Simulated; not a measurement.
# GeH− (singlet): SPW92, PBE, r2SCAN, PBE0, B3LYP over a scan of the distance Ge1–H2, aug-cc-pVTZ, part 2 of 3

Gaussian basis; aug-cc-pVTZ, all electrons in the functionals. The steps go on from the part before.

### Step 17. r2SCAN, 2.238 Å

in.yaml

```yaml
crystal:
  periodic: [false, false, false]
  atoms:
    - {symbol: Ge, position_ang: [0.000000, 0.000000, 0.000000]}
    - {symbol: H, position_ang: [0.000000, 0.000000, 2.238000]}
basis:
  gaussian: {orbitals: aug-cc-pVTZ}
total_charge: -1
magnetization: {spin_polarized: true, initial_magnetization: 0}
hamiltonian: {xc: {name: r2SCAN}}
output: {forces: true}
```

Run with:

```
> dft run in.yaml --threads 1 --pin off --events-out ev --progress --plain --max-ram 3956MiB --backend cpu
```

Standard output (excerpt; [...] marks lines left out):

```text
Functional definition: r2SCAN
  name "r2SCAN"
  cite "Furness, Kaplan, Ning, Perdew & Sun, J. Phys. Chem. Lett. 11, 8208 (2020) doi:10.1021/acs.jpclett.0c02405"
  cite "Furness, Kaplan, Ning, Perdew & Sun, J. Phys. Chem. Lett. 11, 9248 (2020) doi:10.1021/acs.jpclett.0c03077"
  parent r2scan
[...]
499 factors; their error is unknown
[...]
mean field -56533.37750344 eV, -2077.5633035518 hartree, gradient 2.1e-5 eV, S^2 1.014917; 9 other end points of the search recorded, 0 dependent functions left out
[...]
reference -56533.37756444 eV, -2077.5633057935 hartree; 17, 17 occupied and 65, 65 virtual orbitals, 499 factors
Total energy: -56533.37756444 eV, -2077.5633057935 hartree
Atom 0 at     0.000000     0.000000     0.000000 Å, force    -0.000000     0.000000     1.848020 eV/Å
Atom 1 at     0.000000     0.000000     2.238000 Å, force     0.000000     0.000000    -1.848020 eV/Å
Dipole moment:    -0.000000     0.000000    -0.599990 e Å
```

Run time: 18 s. Hardware: 1 thread of AMD EPYC 7R13, shared host.

From the report: ⟨S²⟩ of the determinant 1.015 (pure singlet: 0.00). The determinant is far from a pure spin state, so its energy mixes those of several spin states (harmless only where they are near-degenerate, as at dissociation).

From 1.633 Å: +20.8 kcal/mol.

### Step 18. r2SCAN, 3.039 Å

Changes to in.yaml since step 17:

```diff
@@ -4,3 +4,3 @@
     - {symbol: Ge, position_ang: [0.000000, 0.000000, 0.000000]}
-    - {symbol: H, position_ang: [0.000000, 0.000000, 2.238000]}
+    - {symbol: H, position_ang: [0.000000, 0.000000, 3.039000]}
 basis:
```

Launched as before.

Standard output (excerpt; [...] marks lines left out):

```text
Functional definition: r2SCAN
  name "r2SCAN"
  cite "Furness, Kaplan, Ning, Perdew & Sun, J. Phys. Chem. Lett. 11, 8208 (2020) doi:10.1021/acs.jpclett.0c02405"
  cite "Furness, Kaplan, Ning, Perdew & Sun, J. Phys. Chem. Lett. 11, 9248 (2020) doi:10.1021/acs.jpclett.0c03077"
  parent r2scan
[...]
499 factors; their error is unknown
[...]
mean field -56532.24610562 eV, -2077.5217254490 hartree, gradient 6.4e-6 eV, S^2 1.288405; 16 other end points of the search recorded, 0 dependent functions left out
[...]
reference -56532.24616803 eV, -2077.5217277422 hartree; 17, 17 occupied and 65, 65 virtual orbitals, 499 factors
Total energy: -56532.24616803 eV, -2077.5217277422 hartree
Atom 0 at     0.000000     0.000000     0.000000 Å, force     0.000000     0.000000     0.830569 eV/Å
Atom 1 at     0.000000     0.000000     3.039000 Å, force     0.000000     0.000000    -0.830569 eV/Å
Dipole moment:    -0.000000    -0.000000    -1.110289 e Å
```

Run time: 31 s. Hardware: 1 thread of AMD EPYC 7R13, shared host.

From the report: ⟨S²⟩ of the determinant 1.288 (pure singlet: 0.00). The determinant is far from a pure spin state, so its energy mixes those of several spin states (harmless only where they are near-degenerate, as at dissociation).

From 1.633 Å: +46.9 kcal/mol.

### Step 19. r2SCAN, 4.414 Å

Changes to in.yaml since step 18:

```diff
@@ -4,3 +4,3 @@
     - {symbol: Ge, position_ang: [0.000000, 0.000000, 0.000000]}
-    - {symbol: H, position_ang: [0.000000, 0.000000, 3.039000]}
+    - {symbol: H, position_ang: [0.000000, 0.000000, 4.414000]}
 basis:
```

Launched as before.

Standard output (excerpt; [...] marks lines left out):

```text
Functional definition: r2SCAN
  name "r2SCAN"
  cite "Furness, Kaplan, Ning, Perdew & Sun, J. Phys. Chem. Lett. 11, 8208 (2020) doi:10.1021/acs.jpclett.0c02405"
  cite "Furness, Kaplan, Ning, Perdew & Sun, J. Phys. Chem. Lett. 11, 9248 (2020) doi:10.1021/acs.jpclett.0c03077"
  parent r2scan
[...]
499 factors; their error is unknown
[...]
mean field -56531.74100460 eV, -2077.5031633287 hartree, gradient 3.5e-7 eV, S^2 1.632523; 19 other end points of the search recorded, 0 dependent functions left out
[...]
reference -56531.74107331 eV, -2077.5031658538 hartree; 17, 17 occupied and 65, 65 virtual orbitals, 499 factors
Total energy: -56531.74107331 eV, -2077.5031658538 hartree
Atom 0 at     0.000000     0.000000     0.000000 Å, force     0.000000     0.000000     0.118035 eV/Å
Atom 1 at     0.000000     0.000000     4.414000 Å, force    -0.000000     0.000000    -0.118035 eV/Å
Dipole moment:    -0.000000     0.000000    -1.444662 e Å
```

It took 48 s on 1 thread of AMD EPYC 7R13, shared host.

From the report: ⟨S²⟩ of the determinant 1.633 (pure singlet: 0.00). The determinant is far from a pure spin state, so its energy mixes those of several spin states (harmless only where they are near-degenerate, as at dissociation).

From 1.633 Å: +58.5 kcal/mol.

### Step 20. PBE0, 1.466 Å

in.yaml

```yaml
crystal:
  periodic: [false, false, false]
  atoms:
    - {symbol: Ge, position_ang: [0.000000, 0.000000, 0.000000]}
    - {symbol: H, position_ang: [0.000000, 0.000000, 1.466000]}
basis:
  gaussian: {orbitals: aug-cc-pVTZ}
total_charge: -1
magnetization: {spin_polarized: true, initial_magnetization: 0}
hamiltonian: {xc: {name: PBE0}}
output: {forces: true, orbitals: {seedname: orbitals}}
```

Same command.

Standard output (excerpt; [...] marks lines left out):

```text
Functional definition: PBE0
  name "PBE0"
  cite "Adamo & Barone, J. Chem. Phys. 110, 6158 (1999) doi:10.1063/1.478522"
  cite "Perdew, Burke & Ernzerhof, Phys. Rev. Lett. 77, 3865 (1996) doi:10.1103/PhysRevLett.77.3865"
  parent pbe
[...]
565 factors; their error is unknown
[...]
mean field -56527.14993800 eV, -2077.3344447432 hartree, gradient 7.0e-6 eV, S^2 1.009948; 4 other end points of the search recorded, 0 dependent functions left out
[...]
reference -56527.14996371 eV, -2077.3344456881 hartree; 17, 17 occupied and 65, 65 virtual orbitals, 565 factors
Total energy: -56527.14996371 eV, -2077.3344456881 hartree
Atom 0 at     0.000000     0.000000     0.000000 Å, force    -0.000000    -0.000000    -2.550466 eV/Å
Atom 1 at     0.000000     0.000000     1.466000 Å, force     0.000000     0.000000     2.550466 eV/Å
Dipole moment:    -0.000000     0.000000     0.037504 e Å
```

Run time: 6.5 s. Hardware: 1 thread of AMD EPYC 7R13, shared host.

From the report: ⟨S²⟩ of the determinant 1.010 (pure singlet: 0.00). The determinant is far from a pure spin state, so its energy mixes those of several spin states (harmless only where they are near-degenerate, as at dissociation).

The fields below are evaluated on a grid from the run's orbitals.

Frontier orbitals at PBE0/aug-cc-pVTZ (alpha spin), with the share of their density that lies nearest to each atom:

```csv
orbital,energy (eV),lies on
HOMO-1,-1.71,Ge1 64 %; H2 36 %
HOMO,0.69,Ge1 82 %; H2 18 %
LUMO,3.00,Ge1 76 %; H2 24 %
```

ELF in a plane through or near 2 of the atoms.

Values, 10 rows by 14 columns:
```
0.00 0.02 0.10 0.20 0.28 0.29 0.22 0.14 0.05 0.02 0.01 0.00 0.00 0.00
0.01 0.08 0.30 0.48 0.57 0.53 0.38 0.21 0.08 0.05 0.02 0.01 0.00 0.00
0.03 0.15 0.50 0.68 0.73 0.66 0.47 0.27 0.17 0.15 0.10 0.03 0.00 0.00
0.06 0.29 0.71 0.81 0.69 0.34 0.31 0.43 0.72 0.80 0.69 0.24 0.04 0.00
0.08 0.41 0.80 0.76 0.26 0.64 0.40 0.42 0.99 1.00 0.97 0.68 0.15 0.01
0.09 0.43 0.81 0.71 0.27 0.31 0.63 0.41 1.00 1.00 0.99 0.76 0.19 0.01
0.07 0.36 0.76 0.81 0.43 0.25 0.19 0.44 0.93 0.96 0.90 0.48 0.09 0.00
0.04 0.22 0.62 0.76 0.78 0.62 0.47 0.34 0.38 0.42 0.32 0.08 0.01 0.00
0.02 0.12 0.43 0.62 0.69 0.62 0.45 0.25 0.12 0.09 0.06 0.02 0.00 0.00
0.01 0.04 0.18 0.33 0.42 0.41 0.30 0.18 0.07 0.03 0.01 0.00 0.00 0.00
```
The map spans 6.7 Å across and 5.2 Å up, centred on the molecule. Atoms in the plane (x, y in Å): Ge1 (-0.7, 0.0), H2 (0.7, 0.0).

log10 of the density (e/Å³) in the same plane.

Values, 10 rows by 14 columns:
```
-3.1 -2.8 -2.5 -2.3 -2.2 -2.1 -2.2 -2.3 -2.5 -2.7 -2.9 -3.3 -3.6 -3.9
-2.9 -2.5 -2.1 -1.8 -1.6 -1.6 -1.6 -1.8 -2.1 -2.3 -2.5 -3.0 -3.3 -3.7
-2.7 -2.3 -1.8 -1.4 -1.2 -1.1 -1.2 -1.4 -1.6 -1.9 -2.2 -2.7 -3.0 -3.5
-2.5 -2.0 -1.4 -1.0 -0.6 -0.4 -0.5 -0.7 -0.9 -1.2 -1.6 -2.2 -2.7 -3.2
-2.4 -1.8 -1.1 -0.6  0.0  1.4  0.8 -0.1 -0.1 -0.5 -1.1 -1.9 -2.5 -3.0
-2.4 -1.8 -1.1 -0.5  0.3  2.1  1.4  0.1  0.2 -0.2 -1.0 -1.9 -2.4 -3.0
-2.4 -1.9 -1.2 -0.8 -0.3  0.3  0.0 -0.4 -0.5 -0.8 -1.3 -2.1 -2.6 -3.1
-2.6 -2.1 -1.6 -1.2 -0.9 -0.8 -0.9 -1.0 -1.3 -1.5 -1.9 -2.4 -2.9 -3.3
-2.7 -2.4 -1.9 -1.6 -1.4 -1.2 -1.3 -1.5 -1.8 -2.0 -2.3 -2.8 -3.1 -3.5
-3.0 -2.7 -2.3 -2.1 -1.9 -1.8 -1.9 -2.0 -2.3 -2.5 -2.8 -3.1 -3.4 -3.8
```
The map spans 6.7 Å across and 5.2 Å up, centred on the molecule. Atoms in the plane (x, y in Å): Ge1 (-0.7, 0.0), H2 (0.7, 0.0).

On the surface of density 0.002 e/bohr³ the electrostatic potential runs from -5.40 V near Ge1 to -4.77 V near H2.

The spin density lies nearest to Ge1 83 % (both signs); H2 17 % (both signs).

### Step 21. PBE0, 1.633 Å

Changes to in.yaml since step 20:

```diff
@@ -4,3 +4,3 @@
     - {symbol: Ge, position_ang: [0.000000, 0.000000, 0.000000]}
-    - {symbol: H, position_ang: [0.000000, 0.000000, 1.466000]}
+    - {symbol: H, position_ang: [0.000000, 0.000000, 1.633171]}
 basis:
```

Launched as before.

Standard output (excerpt; [...] marks lines left out):

```text
Functional definition: PBE0
  name "PBE0"
  cite "Adamo & Barone, J. Chem. Phys. 110, 6158 (1999) doi:10.1063/1.478522"
  cite "Perdew, Burke & Ernzerhof, Phys. Rev. Lett. 77, 3865 (1996) doi:10.1103/PhysRevLett.77.3865"
  parent pbe
[...]
565 factors; their error is unknown
[...]
mean field -56527.32948389 eV, -2077.3410429328 hartree, gradient 1.4e-5 eV, S^2 1.009854; 4 other end points of the search recorded, 0 dependent functions left out
[...]
reference -56527.32951015 eV, -2077.3410438978 hartree; 17, 17 occupied and 65, 65 virtual orbitals, 565 factors
Total energy: -56527.32951015 eV, -2077.3410438978 hartree
Atom 0 at     0.000000     0.000000     0.000000 Å, force    -0.000000     0.000000     0.080457 eV/Å
Atom 1 at     0.000000     0.000000     1.633171 Å, force     0.000000    -0.000000    -0.080457 eV/Å
Dipole moment:    -0.000000     0.000000    -0.086496 e Å
```

Run time: 6.5 s. Hardware: 1 thread of AMD EPYC 7R13, shared host.

From the report: ⟨S²⟩ of the determinant 1.010 (pure singlet: 0.00). The determinant is far from a pure spin state, so its energy mixes those of several spin states (harmless only where they are near-degenerate, as at dissociation).

### Step 22. PBE0, 1.812 Å

Changes to in.yaml since step 21:

```diff
@@ -4,3 +4,3 @@
     - {symbol: Ge, position_ang: [0.000000, 0.000000, 0.000000]}
-    - {symbol: H, position_ang: [0.000000, 0.000000, 1.633171]}
+    - {symbol: H, position_ang: [0.000000, 0.000000, 1.812000]}
 basis:
```

The command is unchanged.

Standard output (excerpt; [...] marks lines left out):

```text
Functional definition: PBE0
  name "PBE0"
  cite "Adamo & Barone, J. Chem. Phys. 110, 6158 (1999) doi:10.1063/1.478522"
  cite "Perdew, Burke & Ernzerhof, Phys. Rev. Lett. 77, 3865 (1996) doi:10.1103/PhysRevLett.77.3865"
  parent pbe
[...]
565 factors; their error is unknown
[...]
mean field -56527.18565166 eV, -2077.3357571960 hartree, gradient 2.6e-5 eV, S^2 1.009811; 4 other end points of the search recorded, 0 dependent functions left out
[...]
reference -56527.18567857 eV, -2077.3357581848 hartree; 17, 17 occupied and 65, 65 virtual orbitals, 565 factors
Total energy: -56527.18567857 eV, -2077.3357581848 hartree
Atom 0 at     0.000000     0.000000     0.000000 Å, force     0.000000    -0.000000     1.343100 eV/Å
Atom 1 at     0.000000     0.000000     1.812000 Å, force    -0.000000     0.000000    -1.343100 eV/Å
Dipole moment:     0.000000    -0.000000    -0.233314 e Å
```

It took 7 s on 1 thread of AMD EPYC 7R13, shared host.

From the report: ⟨S²⟩ of the determinant 1.010 (pure singlet: 0.00). The determinant is far from a pure spin state, so its energy mixes those of several spin states (harmless only where they are near-degenerate, as at dissociation).

From 1.633 Å: +3.3 kcal/mol.

### Step 23. PBE0, 2.238 Å

Changes to in.yaml since step 22:

```diff
@@ -4,3 +4,3 @@
     - {symbol: Ge, position_ang: [0.000000, 0.000000, 0.000000]}
-    - {symbol: H, position_ang: [0.000000, 0.000000, 1.812000]}
+    - {symbol: H, position_ang: [0.000000, 0.000000, 2.238000]}
 basis:
```

The command is unchanged.

Standard output (excerpt; [...] marks lines left out):

```text
Functional definition: PBE0
  name "PBE0"
  cite "Adamo & Barone, J. Chem. Phys. 110, 6158 (1999) doi:10.1063/1.478522"
  cite "Perdew, Burke & Ernzerhof, Phys. Rev. Lett. 77, 3865 (1996) doi:10.1103/PhysRevLett.77.3865"
  parent pbe
[...]
565 factors; their error is unknown
[...]
mean field -56526.43366763 eV, -2077.3081222927 hartree, gradient 1.8e-5 eV, S^2 1.009828; 4 other end points of the search recorded, 0 dependent functions left out
[...]
reference -56526.43369517 eV, -2077.3081233046 hartree; 17, 17 occupied and 65, 65 virtual orbitals, 565 factors
Total energy: -56526.43369517 eV, -2077.3081233046 hartree
Atom 0 at     0.000000     0.000000     0.000000 Å, force    -0.000000    -0.000000     1.862432 eV/Å
Atom 1 at     0.000000     0.000000     2.238000 Å, force     0.000000    -0.000000    -1.862432 eV/Å
Dipole moment:    -0.000000     0.000000    -0.632293 e Å
```

It took 6.5 s on 1 thread of AMD EPYC 7R13, shared host.

From the report: ⟨S²⟩ of the determinant 1.010 (pure singlet: 0.00). The determinant is far from a pure spin state, so its energy mixes those of several spin states (harmless only where they are near-degenerate, as at dissociation).

From 1.633 Å: +20.7 kcal/mol.

### Step 24. PBE0, 3.039 Å

Changes to in.yaml since step 23:

```diff
@@ -4,3 +4,3 @@
     - {symbol: Ge, position_ang: [0.000000, 0.000000, 0.000000]}
-    - {symbol: H, position_ang: [0.000000, 0.000000, 2.238000]}
+    - {symbol: H, position_ang: [0.000000, 0.000000, 3.039000]}
 basis:
```

The command is unchanged.

Standard output (excerpt; [...] marks lines left out):

```text
Functional definition: PBE0
  name "PBE0"
  cite "Adamo & Barone, J. Chem. Phys. 110, 6158 (1999) doi:10.1063/1.478522"
  cite "Perdew, Burke & Ernzerhof, Phys. Rev. Lett. 77, 3865 (1996) doi:10.1103/PhysRevLett.77.3865"
  parent pbe
[...]
565 factors; their error is unknown
[...]
mean field -56525.24721297 eV, -2077.2645208878 hartree, gradient 1.4e-5 eV, S^2 1.123203; 13 other end points of the search recorded, 0 dependent functions left out
[...]
reference -56525.24724231 eV, -2077.2645219662 hartree; 17, 17 occupied and 65, 65 virtual orbitals, 565 factors
Total energy: -56525.24724231 eV, -2077.2645219662 hartree
Atom 0 at     0.000000     0.000000     0.000000 Å, force    -0.000000     0.000000     0.986350 eV/Å
Atom 1 at     0.000000     0.000000     3.039000 Å, force     0.000000    -0.000000    -0.986350 eV/Å
Dipole moment:    -0.000000    -0.000000    -1.340682 e Å
```

Wall time 14 s (1 thread of AMD EPYC 7R13, shared host).

From the report: ⟨S²⟩ of the determinant 1.123 (pure singlet: 0.00). The determinant is far from a pure spin state, so its energy mixes those of several spin states (harmless only where they are near-degenerate, as at dissociation).

From 1.633 Å: +48.0 kcal/mol.

The fields below are evaluated on a grid from the run's orbitals.

Frontier orbitals at PBE0/aug-cc-pVTZ (alpha spin), with the share of their density that lies nearest to each atom:

| orbital | energy (eV) | lies on |
| --- | --- | --- |
| HOMO | -0.23 | Ge1 98 % |
| LUMO | 2.28 | Ge1 64 %; H2 36 % |

ELF in a plane through or near 2 of the atoms.

Values, 10 rows by 14 columns:
```
0.00 0.02 0.08 0.18 0.22 0.14 0.05 0.02 0.01 0.02 0.02 0.00 0.00 0.00
0.01 0.07 0.25 0.47 0.55 0.41 0.16 0.06 0.13 0.40 0.49 0.16 0.02 0.00
0.01 0.11 0.38 0.64 0.72 0.60 0.29 0.12 0.42 0.88 0.95 0.73 0.15 0.01
0.02 0.14 0.46 0.67 0.40 0.47 0.43 0.27 0.85 1.00 1.00 0.99 0.68 0.05
0.02 0.13 0.46 0.27 0.64 0.30 0.33 0.43 0.97 1.00 1.00 1.00 0.91 0.14
0.02 0.13 0.45 0.20 0.31 0.52 0.29 0.47 0.98 1.00 1.00 1.00 0.93 0.17
0.02 0.14 0.47 0.48 0.25 0.23 0.40 0.36 0.94 1.00 1.00 1.00 0.84 0.09
0.02 0.13 0.43 0.70 0.71 0.64 0.38 0.19 0.67 0.98 0.99 0.95 0.40 0.02
0.01 0.10 0.34 0.59 0.68 0.55 0.25 0.10 0.30 0.76 0.86 0.53 0.08 0.00
0.00 0.04 0.16 0.32 0.38 0.26 0.10 0.03 0.04 0.11 0.12 0.02 0.00 0.00
```
The map spans 8.2 Å across and 5.2 Å up, centred on the molecule. Atoms in the plane (x, y in Å): Ge1 (-1.5, 0.0), H2 (1.5, 0.0).

On the surface of density 0.002 e/bohr³ the electrostatic potential runs from -5.92 to -3.45 V.

The spin density lies nearest to Ge1 82 % (both signs); H2 18 % (beta excess).

### Step 25. PBE0, 4.414 Å

Changes to in.yaml since step 24:

```diff
@@ -4,3 +4,3 @@
     - {symbol: Ge, position_ang: [0.000000, 0.000000, 0.000000]}
-    - {symbol: H, position_ang: [0.000000, 0.000000, 3.039000]}
+    - {symbol: H, position_ang: [0.000000, 0.000000, 4.414000]}
 basis:
```

The command is unchanged.

Standard output (excerpt; [...] marks lines left out):

```text
Functional definition: PBE0
  name "PBE0"
  cite "Adamo & Barone, J. Chem. Phys. 110, 6158 (1999) doi:10.1063/1.478522"
  cite "Perdew, Burke & Ernzerhof, Phys. Rev. Lett. 77, 3865 (1996) doi:10.1103/PhysRevLett.77.3865"
  parent pbe
[...]
565 factors; their error is unknown
[...]
mean field -56524.65296146 eV, -2077.2426825478 hartree, gradient 5.5e-6 eV, S^2 1.592553; 24 other end points of the search recorded, 0 dependent functions left out
[...]
reference -56524.65299500 eV, -2077.2426837805 hartree; 17, 17 occupied and 65, 65 virtual orbitals, 565 factors
Total energy: -56524.65299500 eV, -2077.2426837805 hartree
Atom 0 at     0.000000     0.000000     0.000000 Å, force     0.000000     0.000000     0.148687 eV/Å
Atom 1 at     0.000000     0.000000     4.414000 Å, force     0.000000    -0.000000    -0.148687 eV/Å
Dipole moment:    -0.000000     0.000000    -1.538774 e Å
```

Run time: 29 s. Hardware: 1 thread of AMD EPYC 7R13, shared host.

From the report: ⟨S²⟩ of the determinant 1.593 (pure singlet: 0.00). The determinant is far from a pure spin state, so its energy mixes those of several spin states (harmless only where they are near-degenerate, as at dissociation).

From 1.633 Å: +61.7 kcal/mol.

### Step 26. B3LYP, 1.466 Å

in.yaml

```yaml
crystal:
  periodic: [false, false, false]
  atoms:
    - {symbol: Ge, position_ang: [0.000000, 0.000000, 0.000000]}
    - {symbol: H, position_ang: [0.000000, 0.000000, 1.466000]}
basis:
  gaussian: {orbitals: aug-cc-pVTZ}
total_charge: -1
magnetization: {spin_polarized: true, initial_magnetization: 0}
hamiltonian: {xc: {name: B3LYP}}
```

Launched as before.

Standard output (excerpt; [...] marks lines left out):

```text
Functional definition: B3LYP
  name "B3LYP"
  cite "Stephens, Devlin, Chabalowski & Frisch, J. Phys. Chem. 98, 11623 (1994) doi:10.1021/j100096a001"
  cite "Becke, Phys. Rev. A 38, 3098 (1988) doi:10.1103/PhysRevA.38.3098"
  cite "Lee, Yang & Parr, Phys. Rev. B 37, 785 (1988) doi:10.1103/PhysRevB.37.785"
  cite "Vosko, Wilk & Nusair, Can. J. Phys. 58, 1200 (1980) doi:10.1139/p80-159"
[...]
556 factors; their error is unknown
[...]
mean field -56535.78633637 eV, -2077.6518265291 hartree, gradient 1.7e-5 eV, S^2 1.005997; 8 other end points of the search recorded, 0 dependent functions left out
reference -56535.78648867 eV, -2077.6518321261 hartree; 17, 17 occupied and 65, 65 virtual orbitals, 556 factors
Total energy: -56535.78648867 eV, -2077.6518321261 hartree
```

Wall time 13 s (1 thread of AMD EPYC 7R13, shared host).

From the report: ⟨S²⟩ of the determinant 1.006 (pure singlet: 0.00). The determinant is far from a pure spin state, so its energy mixes those of several spin states (harmless only where they are near-degenerate, as at dissociation).

### Step 27. B3LYP, 1.633 Å

Changes to in.yaml since step 26:

```diff
@@ -4,3 +4,3 @@
     - {symbol: Ge, position_ang: [0.000000, 0.000000, 0.000000]}
-    - {symbol: H, position_ang: [0.000000, 0.000000, 1.466000]}
+    - {symbol: H, position_ang: [0.000000, 0.000000, 1.633171]}
 basis:
```

Same command.

Standard output (excerpt; [...] marks lines left out):

```text
Functional definition: B3LYP
  name "B3LYP"
  cite "Stephens, Devlin, Chabalowski & Frisch, J. Phys. Chem. 98, 11623 (1994) doi:10.1021/j100096a001"
  cite "Becke, Phys. Rev. A 38, 3098 (1988) doi:10.1103/PhysRevA.38.3098"
  cite "Lee, Yang & Parr, Phys. Rev. B 37, 785 (1988) doi:10.1103/PhysRevB.37.785"
  cite "Vosko, Wilk & Nusair, Can. J. Phys. 58, 1200 (1980) doi:10.1139/p80-159"
[...]
556 factors; their error is unknown
[...]
mean field -56535.97206768 eV, -2077.6586520289 hartree, gradient 1.5e-5 eV, S^2 1.005976; 8 other end points of the search recorded, 0 dependent functions left out
reference -56535.97222280 eV, -2077.6586577294 hartree; 17, 17 occupied and 65, 65 virtual orbitals, 556 factors
Total energy: -56535.97222280 eV, -2077.6586577294 hartree
```

It took 11 s on 1 thread of AMD EPYC 7R13, shared host.

From the report: ⟨S²⟩ of the determinant 1.006 (pure singlet: 0.00). The determinant is far from a pure spin state, so its energy mixes those of several spin states (harmless only where they are near-degenerate, as at dissociation).

### Step 28. B3LYP, 1.812 Å

Changes to in.yaml since step 27:

```diff
@@ -4,3 +4,3 @@
     - {symbol: Ge, position_ang: [0.000000, 0.000000, 0.000000]}
-    - {symbol: H, position_ang: [0.000000, 0.000000, 1.633171]}
+    - {symbol: H, position_ang: [0.000000, 0.000000, 1.812000]}
 basis:
```

Same command.

Standard output (excerpt; [...] marks lines left out):

```text
Functional definition: B3LYP
  name "B3LYP"
  cite "Stephens, Devlin, Chabalowski & Frisch, J. Phys. Chem. 98, 11623 (1994) doi:10.1021/j100096a001"
  cite "Becke, Phys. Rev. A 38, 3098 (1988) doi:10.1103/PhysRevA.38.3098"
  cite "Lee, Yang & Parr, Phys. Rev. B 37, 785 (1988) doi:10.1103/PhysRevB.37.785"
  cite "Vosko, Wilk & Nusair, Can. J. Phys. 58, 1200 (1980) doi:10.1139/p80-159"
[...]
556 factors; their error is unknown
[...]
mean field -56535.84099683 eV, -2077.6538352643 hartree, gradient 1.2e-5 eV, S^2 1.005987; 8 other end points of the search recorded, 0 dependent functions left out
reference -56535.84115541 eV, -2077.6538410919 hartree; 17, 17 occupied and 65, 65 virtual orbitals, 556 factors
Total energy: -56535.84115541 eV, -2077.6538410919 hartree
```

It took 12 s on 1 thread of AMD EPYC 7R13, shared host.

From the report: ⟨S²⟩ of the determinant 1.006 (pure singlet: 0.00). The determinant is far from a pure spin state, so its energy mixes those of several spin states (harmless only where they are near-degenerate, as at dissociation).

From 1.633 Å: +3.0 kcal/mol.

[end of part 2 of 3]
